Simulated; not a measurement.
# YHg2: response to strain, part 2 of 2

YHg2 is deformed so: equal xx and yy strain of +1 %. What stress and forces result, by LAPW, PAW and all-electron datasets made for the crystal?

DFT PBEsol; a database cell (COD). «Crystal datasets» are all-electron PAW datasets made for this crystal.

## 5. All-electron PAW on datasets made for the crystal

input.yaml

```yaml
crystal:
  lattice:
    - [4.8187112239, 0.0, 0.0]
    - [-2.409355612, 4.1731263334, 0.0]
    - [0.0, 0.0, 3.536]
  atoms:
    - { symbol: "Y", position: [0.0, 0.0, 0.0] }
    - { symbol: Hg, position: [0.3333333333, 0.6666666667, 0.5] }
    - { symbol: Hg, position: [0.6666666667, 0.3333333333, 0.5] }
kpoints:
  mp_grid: { grid: [10, 10, 12] }
scf:
  occupations: { method: fermi_dirac, width: 0.03 }
hamiltonian:
  xc: pbesol
  pseudopotentials: { kind: all_electron, datasets: crystal }
output:
  forces: true
  stress: true
  eigenvalues: true
  efg: { contact_densities: true }
```

On the command line:

```sh
$ dft run input.yaml --threads 1 --pin off --max-ram 4096MiB --backend cpu --events-out ev --progress --plain --runs-dir out
```

The program printed:

```text
hamiltonian.pseudopotentials.datasets: crystal makes datasets for this crystal and solves the spheres of its atoms anew in each pass: cutoff 260.0 eV, the density's 1040.0 eV; for an error of 0.50 meV an atom under PBE, 1.5 meV for the cell; an energy difference from a run of another recipe may be off by several times the error for the cell, under r2SCAN by more, where some 0.1 meV an atom stays at smaller errors; Y in spheres of 1.376 Å, 11 of its electrons in bands; Hg in spheres of 1.376 Å, 12 of its electrons in bands
band count auto-derived: 23 (N_el = 35.0; filled up to band 18; 22 by the electrons, moments and atoms)
Y, Hg: output.efg is read without spin–orbit coupling, which moves field gradients at and beside such atoms by some per cent and up to a factor of two; PAW files take it under magnetization.noncollinear and magnetization.spin_orbit
Engine: dft
Pseudopotentials: kind: all_electron
Pseudopotential: Y, paw, valence charge 11, recommended cutoff 260 eV (normal), Koelling and Harmon's equation, gaussian nucleus
Pseudopotential: Hg, paw, valence charge 12, recommended cutoff 260 eV (normal), Koelling and Harmon's equation, gaussian nucleus
Functional definition: PBEsol
  exchange = pbesol_x
  correlation = pbesol_c
Crystal: 3 atoms, lattice volume = 71.106 Å³
Basis set: ecut = 260 eV, 681 PW (Γ), exchange–correlation on 54×54×40 points (8 copies of the dense FFT grid, shifted against one another)
Bands: 23, of which v1, the nominal top of the filled ones, is band 18 counted from 1 (17 counted from 0)
Symmetry: 24 space group operations
Space group: P6/mmm (ITA 191), of the structure as read, at distance tolerance 4.1e-5 Å
k-points: 98 of 1200
Non-local potential: Y, projectors of the file, l = 0: 2, l = 1: 2, l = 2: 1
Non-local potential: Hg, projectors of the file, l = 0: 1, l = 1: 1, l = 2: 2
PAW form: soft (Blöchl's): semilocal exchange-correlation on the pseudo side does not see the compensation charge
PAW one-centre angular grid: Y, 590 points (default); XC on its mesh's 1893 points in the sphere
PAW one-centre angular grid: Hg, 590 points (default); XC on its mesh's 1813 points in the sphere
Initial density: superposition of atomic densities (neutral atoms: chi_scale 0, normalization atom)
Initial wavefunctions: pseudopotential atomic-orbital guess
Functional: x = pbesol(κ = 0.804, μ = 0.12345679012345678), c = pbesol(β = 0.046)
iter 1 solved again at ethr=8.42e-3 eV; its pass at ethr=1.00e-1 eV (dr2=2.95e0 eV) is discarded
SCF iter   1: F=—  HF=-1159437.034478 eV  |F-HF|=—  |Δ(HF+E_count)|=         —  Δρ=5.38e-2  dr2=3.01e0  ethr=8.42e-3  ⟨swp⟩=2.1  Hψ=11185  notcnv=0
preconditioner: auto → Kerker (q_TF=auto, 2.424 Å⁻¹)  [metal: Δε(μ)=0.028 eV  Ē_g=11.315 eV  σ=0.030 eV  W_gap=0.23  n_scr=20 (ndim 8)  ℏωp=25.3 eV  f_vac=0.000  D(μ)=2.30/eV (n_scr^D=20)]
SCF iter   2: F=—  HF=-1159436.517312 eV  |F-HF|=—  |Δ(HF+E_count)|=   5.17e-1  Δρ=2.95e-2  dr2=9.18e-1  ethr=8.42e-3  ⟨swp⟩=2.0  Hψ=4509  notcnv=0  defer=1
iter 3 solved again at ethr=4.07e-5 eV; its pass at ethr=2.62e-3 eV (dr2=1.42e-2 eV) is discarded
SCF iter   3: F=—  HF=-1159436.191725 eV  |F-HF|=—  |Δ(HF+E_count)|=   3.26e-1  Δρ=5.33e-3  dr2=1.46e-2  ethr=4.07e-5  ⟨swp⟩=3.5  Hψ=11378  notcnv=0  defer=8
SCF iter   4: F=—  HF=-1159436.224496 eV  |F-HF|=—  |Δ(HF+E_count)|=   3.28e-2  Δρ=3.32e-3  dr2=5.10e-3  ethr=4.07e-5  ⟨swp⟩=3.1  Hψ=5972  notcnv=0  defer=2
SCF iter   5: F=—  HF=-1159436.228857 eV  |F-HF|=—  |Δ(HF+E_count)|=   4.36e-3  Δρ=5.05e-4  dr2=2.53e-4  ethr=1.46e-5  ⟨swp⟩=3.1  Hψ=4846  notcnv=0  defer=3
SCF iter   6: F=—  HF=-1159436.228865 eV  |F-HF|=—  |Δ(HF+E_count)|=   8.19e-6  Δρ=1.80e-4  dr2=3.02e-5  ethr=7.22e-7  ⟨swp⟩=2.5  Hψ=4894  notcnv=0  defer=4
SCF iter   7: F=—  HF=-1159436.228864 eV  |F-HF|=—  |Δ(HF+E_count)|=   8.83e-7  Δρ=3.62e-5  dr2=1.08e-6  ethr=8.62e-8  ⟨swp⟩=3.0  Hψ=4346  notcnv=0  defer=2
SCF iter   8: F=-1159436.228865 eV  HF=-1159436.228865 eV  |F-HF|=2.54e-8  |Δ(HF+E_count)|=   1.66e-7  Δρ=9.04e-6  dr2=6.39e-8  ethr=3.08e-9  ⟨swp⟩=3.0  Hψ=4573  notcnv=0  defer=2
SCF 1 converged in 8 iterations: F = -1159436.228865 eV  dr2 = 6.39e-8
  Residual-converged pass: ⟨swp⟩=4.1  Hψ=6054  notcnv=0  max |occ|·‖R‖ = 6.4e-6 eV (tolerance 6.5e-6 eV)  dr2=6.01e-8  dr2_onsite=2.77e-8  max |Δocc| = 3.6e-9
SCF converged after 8 iterations
Free energy (F): -1159436.228865 eV
Harris-Foulkes:  -1159436.228865 eV  (|F-HF|=2.54e-8)
Internal energy: -1159436.223289 eV  (E = F + TS)
E sigma→0 (E₀):  -1159436.226077 eV
Entropy (-TS):   -0.005576 eV (-1.859 meV/atom)
Past the cutoff: the bands carry plane waves up to 1.75 times it, of which those up to 1.5 times it add -0.000369 eV an atom, each by itself; the spheres take 0.000417 eV an atom off the energy for waves past 1.75 times it
By the cutoff:   a pressure is off by up to 0.007 GPa (1.2 times the spheres' own share and the shells' term, over an atom's volume, and 0.004 GPa: a bound that held against runs at twice the plane waves)
Past the cutoffs: a stress includes 0.0008 GPa for waves and charges beyond them, in addition to the slope of what the spheres take
In the spheres:  the bands' charges fall short by 1.0e-6 e at most (sound up to 1e-3)
Fermi energy:    17.520392 eV
--- Per-component energies (eV) ---
  The terms above E_closure are by the made datasets' own strengths, without shells solved beside the bands.
--- Forces (eV/Å), atoms counted from 1 ---
  atom   1  Y      0.00000000    -0.00000000     0.00000000
  atom   2  Hg    -0.00000000    -0.00000000     0.00000000
  atom   3  Hg     0.00000000     0.00000000     0.00000000
  max |Σ_I F_I| component: 1.85e-17 eV/Å
--- Stress (GPa, compression-positive) ---
       -0.849780       0.000000       0.000000
       -0.000000      -0.849780       0.000000
        0.000000       0.000000      -2.513028
  P = ⅓ Tr σ = -1.4042 GPa (-14.042 kbar)
--- PAW observables at the nuclei: V_zz in 10²¹ V/m², potentials from the cell's mean, atoms counted from 1 ---
  atom   1  Y  V_zz =    -1.926084   η = 0.0000   by run symmetry: allowed
            electrostatic potential = -5718.538872 V   contact ρ = 443213.987889 e/Å³
  atom   2  Hg V_zz =   +29.452532   η = 0.0000   by run symmetry: allowed
            electrostatic potential = -16791.711249 V   contact ρ = 14102776.473297 e/Å³
  atom   3  Hg V_zz =   +29.452532   η = 0.0000   by run symmetry: allowed
            electrostatic potential = -16791.711249 V   contact ρ = 14102776.473297 e/Å³
--- Band table (eV; the first three rows and the last of 98) ---
  k-point 0: bands = ["-25.6834", "-5.6917", "-5.6917", "-5.5070", "8.3522", "9.4806", "9.7682", "9.7682", "9.9672", "9.9672", "10.1231", "10.1231", "10.3297", "10.7592", "10.7592", "16.6741", "16.6741", "17.4083", "18.0478", "20.7318"]
  k-point 1: bands = ["-25.6817", "-5.6890", "-5.6890", "-5.5318", "8.4077", "9.5584", "9.7648", "9.7648", "9.9371", "9.9371", "10.1139", "10.1139", "10.3843", "10.7493", "10.7493", "16.7978", "16.7978", "17.5248", "18.1033", "20.3744"]
  k-point 2: bands = ["-25.6769", "-5.6817", "-5.6817", "-5.5986", "8.5472", "9.7422", "9.7422", "9.8086", "9.8715", "9.8715", "10.0887", "10.0887", "10.5369", "10.7224", "10.7224", "17.1547", "17.1547", "17.7173", "18.2768", "19.7929"]
  k-point 97: bands = ["-25.6566", "-5.8528", "-5.6664", "-5.6637", "8.9574", "9.2761", "9.3768", "9.3952", "9.9290", "10.0716", "10.7979", "10.9188", "10.9292", "11.5124", "13.0443", "13.5033", "16.5978", "16.8448", "16.8539", "20.3202"]
```

It took 24 s on 1 thread of Arm Neoverse V1, shared host; peak memory 0.67 GiB.

In short: pressure -1.40 GPa; no gap; Vzz Y1 -1.93 (η = 0.00), Hg2 29.45 (η = 0.00) (10²¹ V/m²).

## 6. Side by side

Stress (GPa, compression positive):

```csv
method,xx,yy,zz,yz,xz,xy
LAPW,-0.85,-0.85,-2.51,0.00,0.00,0.00
PAW,-0.86,-0.86,-2.51,0.00,0.00,0.00
crystal datasets,-0.85,-0.85,-2.51,0.00,0.00,0.00
```

| method | pressure (GPa) | Vzz Y1 (10²¹ V/m²) | Vzz Hg2 (10²¹ V/m²) | SCF cycles, by the record's count |
| --- | --- | --- | --- | --- |
| LAPW | -1.41 | – | – | 8 |
| PAW | -1.41 | -1.95 | 29.69 | 6 |
| crystal datasets | -1.40 | -1.93 | 29.45 | 8 |

## 7. Summary of results

This closing draws on all 2 parts.

| quantity | value |
| --- | --- |
| pressure | LAPW -1.41, PAW -1.41, crystal datasets -1.40 GPa |
| largest shear or deviatoric stress (LAPW) | 1.11 GPa |

In words: The largest part of the stress beyond the pressure is 1.11 GPa in size, in the zz component; the atoms are carried along and not relaxed. No run of the undeformed cell stands beside it, so pressure and stress hold what the given cell had before the change, as far as its symmetry allows. PAW: stress within 0.01 GPa of LAPW. Crystal datasets: stress within 0.01 GPa of LAPW. Spin-orbit coupling is left out, though the cell holds Hg; in elements this heavy it can shift bands and gaps by tenths of an eV.
